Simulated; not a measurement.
**In: energies, forces and stress near the listed structure**

Aim: see how energy, forces, stress and gap of In answer to further strains and shifts, swapped elements, distortions that keep the symmetry, other functionals. Nothing is relaxed unless a step says so.

Method: DFT PBE, scalar-relativistic, plane waves, PAW.

## Step 1: Starting point

The structure is trigonal, space group R-3m (No. 166). The conventional cell has a = 3.339 Å, b = 3.339 Å, c = 24.622 Å, α = 90.00°, β = 90.00°, γ = 120.00°. In (site symmetry -3m) is surrounded by 12 In at 3.34 to 3.35 Å. Around In (site symmetry 3m) lie 12 In at 3.34 to 3.35 Å.

Coordinates:

```cif
data_structure
_symmetry_space_group_name_H-M 'R-3m:H'
_symmetry_Int_Tables_number 166
_cell_length_a 3.3393
_cell_length_b 3.3393
_cell_length_c 24.6224
_cell_angle_alpha 90.000
_cell_angle_beta 90.000
_cell_angle_gamma 120.000
_cell_volume 237.77
loop_
_atom_site_label
_atom_site_type_symbol
_atom_site_symmetry_multiplicity
_atom_site_Wyckoff_symbol
_atom_site_fract_x
_atom_site_fract_y
_atom_site_fract_z
_atom_site_occupancy
In1 In 3 a 0.00000 0.00000 0.00000 1
In2 In 6 c 0.66667 0.33333 0.11135 1
```

The structure comes from the Materials Project (structure only).

## Step 2: A change within a subgroup

Against the listed cell: strain xx, yy, zz, yz, xz, xy = +1.6, +1.6, +4.6, +0.0, +0.0, +0.0 %; atoms moved by 0.10 Å root mean square, at most 0.14 Å.

Input file input.yaml:

```yaml
crystal:
  lattice:
    - [1.6958167219, 0.9790802409, 8.5823801713]
    - [-1.6958167219, 0.9790802409, 8.5823801713]
    - [0.0, -1.9581604817, 8.5823801713]
  atoms:
    - { symbol: In, position: [0.0040982873, 0.0040982873, 0.0040982873] }
    - { symbol: In, position: [0.7794480362, 0.7794480362, 0.7794480362] }
    - { symbol: In, position: [0.2164536765, 0.2164536765, 0.2164536765] }
basis:
  ecutwfc: 420
kpoints:
  mp_grid: { grid: [12, 12, 12] }
hamiltonian:
  xc: pbe
scf:
  occupations: { method: gaussian, width: 0.1 }
output:
  forces: true
  stress: true
  eigenvalues: true
  populations: true
```

On the command line:

```sh
$ dft run input.yaml --threads 1 --pin off --max-ram 1331MiB --backend cpu --events-out ev --progress --plain --runs-dir out
```

Log (excerpt; [...] marks lines left out):

```text
Warning: RAYON_NUM_THREADS=1 ignored (pool sized by the plan → 1); use --threads N
[...]
Pseudopotentials: kind: paw
Pseudopotential: In, paw, valence charge 13, recommended cutoff 420 eV (normal), In.paw
Functional definition: PBE
[...]
Crystal: 3 atoms, lattice volume = 85.498 Å³
Basis set: ecut = 420 eV, 1691 PW (Γ), FFT grids on a1−a3, a2−a3, a3, exchange–correlation on 48×48×120 points (8 copies of the dense FFT grid, shifted against one another)
Bands: 24, of which v1, the nominal top of the filled ones, is band 20 counted from 1 (19 counted from 0)
Symmetry: 6 space group operations
Space group: R3m (ITA 160), of the structure as read, at distance tolerance 4.4e-5 Å
k-points: 189 of 1728 (time reversal used)
[...]
SCF iter   1: F=—  HF=-16793.481937 eV  |F-HF|=—  |Δ(HF+E_count)|=         —  Δρ=1.27e-3  dr2=3.28e-3  ethr=1.77e-3  ⟨swp⟩=5.9  Hψ=19875  notcnv=0
[...]
SCF iter   7: F=-16793.478947 eV  HF=-16793.478947 eV  |F-HF|=1.75e-8  |Δ(HF+E_count)|=   7.61e-8  Δρ=5.78e-6  dr2=2.04e-8  ethr=2.56e-10  ⟨swp⟩=6.1  Hψ=18015  notcnv=0
[...]
SCF converged after 7 iterations
Free energy (F): -16793.478947 eV
[...]
E sigma→0 (E₀):  -16793.475463 eV
Entropy (-TS):   -0.006969 eV (-2.323 meV/atom)
Fermi energy:    9.087549 eV
[...]
--- Forces (eV/Å), atoms counted from 1 ---
  atom   1  In     0.00000000    -0.00000000    -0.14925053
  atom   2  In    -0.00000000    -0.00000000    -0.13683726
  atom   3  In     0.00000000     0.00000000     0.28608705
[...]
--- Stress (GPa, compression-positive) ---
       -0.418767      -0.000000      -0.000000
       -0.000000      -0.418767      -0.000000
        0.000000      -0.000000      -1.107572
  P = ⅓ Tr σ = -0.6484 GPa (-6.484 kbar)
--- Band table (eV; the first three rows and the last of 189) ---
  k-point 0: bands = ["-5.5233", "-5.4810", "-5.4741", "-5.4685", "-5.4685", "-5.4555", "-5.4555", "-5.4228", "-5.4228", "-5.3491", "-5.3491", "-5.2496", "-5.2496", "-5.2261", "-5.2261", "0.0489", "2.0551", "2.6467", "9.0381", "9.5219", "17.4387", "17.4387", "17.8779", "17.8779"]
[...]
--- Löwdin populations: 3 sites ---
  site symbol       q [e]
     0     In     12.9773
     1     In     12.9844
     2     In     12.9848
  spilling = 0.001372 (of n_electrons = 39.000000)
```

It took 44 s on 1 thread of an Arm CPU, shared host; peak memory 0.52 GiB.

By site:

```
atom  Löwdin electrons
 In1             12.98
 In2             12.98
 In3             12.98
```

Sizes of the forces (eV/Å): In1 0.15, In2 0.14, In3 0.29.

## Step 3: A change within the space group

Against the listed cell: strain xx, yy, zz, yz, xz, xy = +3.4, +3.4, -5.6, +0.0, +0.0, +0.0 %; atoms moved by 0.15 Å root mean square, at most 0.18 Å.

Input file input.yaml:

```yaml
crystal:
  lattice:
    - [1.7271224122, 0.9971545896, 7.7513745172]
    - [-1.7271224122, 0.9971545896, 7.7513745172]
    - [0.0, -1.9943091792, 7.7513745172]
  atoms:
    - { symbol: In, position: [0.0, 0.0, 0.0] }
    - { symbol: In, position: [0.7705510743, 0.7705510743, 0.7705510743] }
    - { symbol: In, position: [0.2294489257, 0.2294489257, 0.2294489257] }
basis:
  ecutwfc: 420
kpoints:
  mp_grid: { grid: [15, 15, 15] }
hamiltonian:
  xc: pbe
scf:
  occupations: { method: gaussian, width: 0.1 }
output:
  forces: true
  stress: true
  eigenvalues: true
```

On the command line:

```sh
$ dft run input.yaml --threads 1 --pin off --max-ram 1331MiB --backend cpu --events-out ev --progress --plain --runs-dir out
```

Log (excerpt; [...] marks lines left out):

```text
Warning: RAYON_NUM_THREADS=1 ignored (pool sized by the plan → 1); use --threads N
[...]
Pseudopotentials: kind: paw
Pseudopotential: In, paw, valence charge 13, recommended cutoff 420 eV (normal), In.paw
Functional definition: PBE
[...]
Crystal: 3 atoms, lattice volume = 80.097 Å³
Basis set: ecut = 420 eV, 1579 PW (Γ), FFT grids on a1−a3, a2−a3, a3, exchange–correlation on 48×48×108 points (8 copies of the dense FFT grid, shifted against one another)
Bands: 24, of which v1, the nominal top of the filled ones, is band 20 counted from 1 (19 counted from 0)
Symmetry: 12 space group operations
Space group: R-3m (ITA 166), of the structure as read, at distance tolerance 4.3e-5 Å
k-points: 344 of 3375
[...]
SCF iter   1: F=—  HF=-16793.363960 eV  |F-HF|=—  |Δ(HF+E_count)|=         —  Δρ=1.47e-3  dr2=6.37e-3  ethr=1.77e-3  ⟨swp⟩=5.8  Hψ=36204  notcnv=0
[...]
SCF iter   7: F=-16793.360211 eV  HF=-16793.360211 eV  |F-HF|=3.42e-8  |Δ(HF+E_count)|=   1.45e-8  Δρ=8.21e-6  dr2=4.25e-8  ethr=2.56e-10  ⟨swp⟩=6.4  Hψ=32172  notcnv=0
[...]
SCF converged after 7 iterations
Free energy (F): -16793.360211 eV
[...]
E sigma→0 (E₀):  -16793.356042 eV
Entropy (-TS):   -0.008340 eV (-2.780 meV/atom)
Fermi energy:    9.957522 eV
[...]
--- Forces (eV/Å), atoms counted from 1 ---
  atom   1  In     0.00000000    -0.00000000    -0.00000000
  atom   2  In     0.00000000    -0.00000000     0.68185872
  atom   3  In     0.00000000     0.00000000    -0.68185872
[...]
--- Stress (GPa, compression-positive) ---
        1.738196       0.000000       0.000000
       -0.000000       1.738196      -0.000000
       -0.000000      -0.000000       3.332113
  P = ⅓ Tr σ = 2.2695 GPa (22.695 kbar)
--- Band table (eV; the first three rows and the last of 344) ---
  k-point 0: bands = ["-4.7884", "-4.7758", "-4.7758", "-4.7013", "-4.7013", "-4.6349", "-4.6006", "-4.6006", "-4.5871", "-4.5206", "-4.5206", "-4.4347", "-4.4347", "-4.3411", "-4.3411", "0.4166", "2.9276", "3.8010", "11.2508", "12.1131", "17.3047", "17.3047", "17.7911", "17.7911"]
[...]
```

Run time: 37 s. Hardware: 1 thread of an Arm CPU, shared host; peak memory 0.69 GiB.

## Step 4: A change within the space group

Against the listed cell: strain xx, yy, zz, yz, xz, xy = -1.9, -1.9, +7.1, +0.0, +0.0, +0.0 %; atoms moved by 0.15 Å root mean square, at most 0.18 Å.

Changes to input.yaml since step 3:

```diff
@@ -2,5 +2,5 @@
   lattice:
-    - [1.7271224122, 0.9971545896, 7.7513745172]
-    - [-1.7271224122, 0.9971545896, 7.7513745172]
-    - [0.0, -1.9943091792, 7.7513745172]
+    - [1.6377968425, 0.9455824479, 8.7896186183]
+    - [-1.6377968425, 0.9455824479, 8.7896186183]
+    - [0.0, -1.8911648958, 8.7896186183]
   atoms:
```

On the command line:

```sh
$ dft run input.yaml --threads 1 --pin off --max-ram 1331MiB --backend cpu --events-out ev --progress --plain --runs-dir out
```

Log (excerpt; [...] marks lines left out):

```text
Warning: RAYON_NUM_THREADS=1 ignored (pool sized by the plan → 1); use --threads N
[...]
Pseudopotentials: kind: paw
Pseudopotential: In, paw, valence charge 13, recommended cutoff 420 eV (normal), In.paw
Functional definition: PBE
[...]
Crystal: 3 atoms, lattice volume = 81.673 Å³
Basis set: ecut = 420 eV, 1625 PW (Γ), FFT grids on a1−a3, a2−a3, a3, exchange–correlation on 48×48×128 points (8 copies of the dense FFT grid, shifted against one another)
Bands: 24, of which v1, the nominal top of the filled ones, is band 20 counted from 1 (19 counted from 0)
Symmetry: 12 space group operations
Space group: R-3m (ITA 166), of the structure as read, at distance tolerance 4.3e-5 Å
k-points: 344 of 3375
[...]
SCF iter   1: F=—  HF=-16793.435230 eV  |F-HF|=—  |Δ(HF+E_count)|=         —  Δρ=1.47e-3  dr2=5.99e-3  ethr=1.77e-3  ⟨swp⟩=5.9  Hψ=36436  notcnv=0
[...]
SCF iter   7: F=-16793.431837 eV  HF=-16793.431837 eV  |F-HF|=6.39e-8  |Δ(HF+E_count)|=   1.17e-8  Δρ=1.10e-5  dr2=7.10e-8  ethr=2.56e-10  ⟨swp⟩=6.2  Hψ=33724  notcnv=0
[...]
SCF converged after 7 iterations
Free energy (F): -16793.431837 eV
[...]
E sigma→0 (E₀):  -16793.428284 eV
Entropy (-TS):   -0.007104 eV (-2.368 meV/atom)
Fermi energy:    9.707879 eV
[...]
--- Forces (eV/Å), atoms counted from 1 ---
  atom   1  In    -0.00000000     0.00000000    -0.00000000
  atom   2  In     0.00000000    -0.00000000     0.31783750
  atom   3  In     0.00000000     0.00000000    -0.31783750
[...]
--- Stress (GPa, compression-positive) ---
        1.691585       0.000000       0.000000
        0.000000       1.691585       0.000000
        0.000000       0.000000       0.552250
  P = ⅓ Tr σ = 1.3118 GPa (13.118 kbar)
--- Band table (eV; the first three rows and the last of 344) ---
  k-point 0: bands = ["-5.0213", "-4.9721", "-4.9651", "-4.9410", "-4.9410", "-4.9028", "-4.9028", "-4.8894", "-4.8894", "-4.7645", "-4.7645", "-4.6845", "-4.6845", "-4.6390", "-4.6390", "0.2664", "2.1242", "2.9925", "8.9351", "9.6701", "18.1755", "19.0441", "19.0441", "19.5040"]
[...]
```

Run time: 38 s. Hardware: 1 thread of an Arm CPU, shared host; peak memory 0.7 GiB.

(Continued in part 2 of 2.)
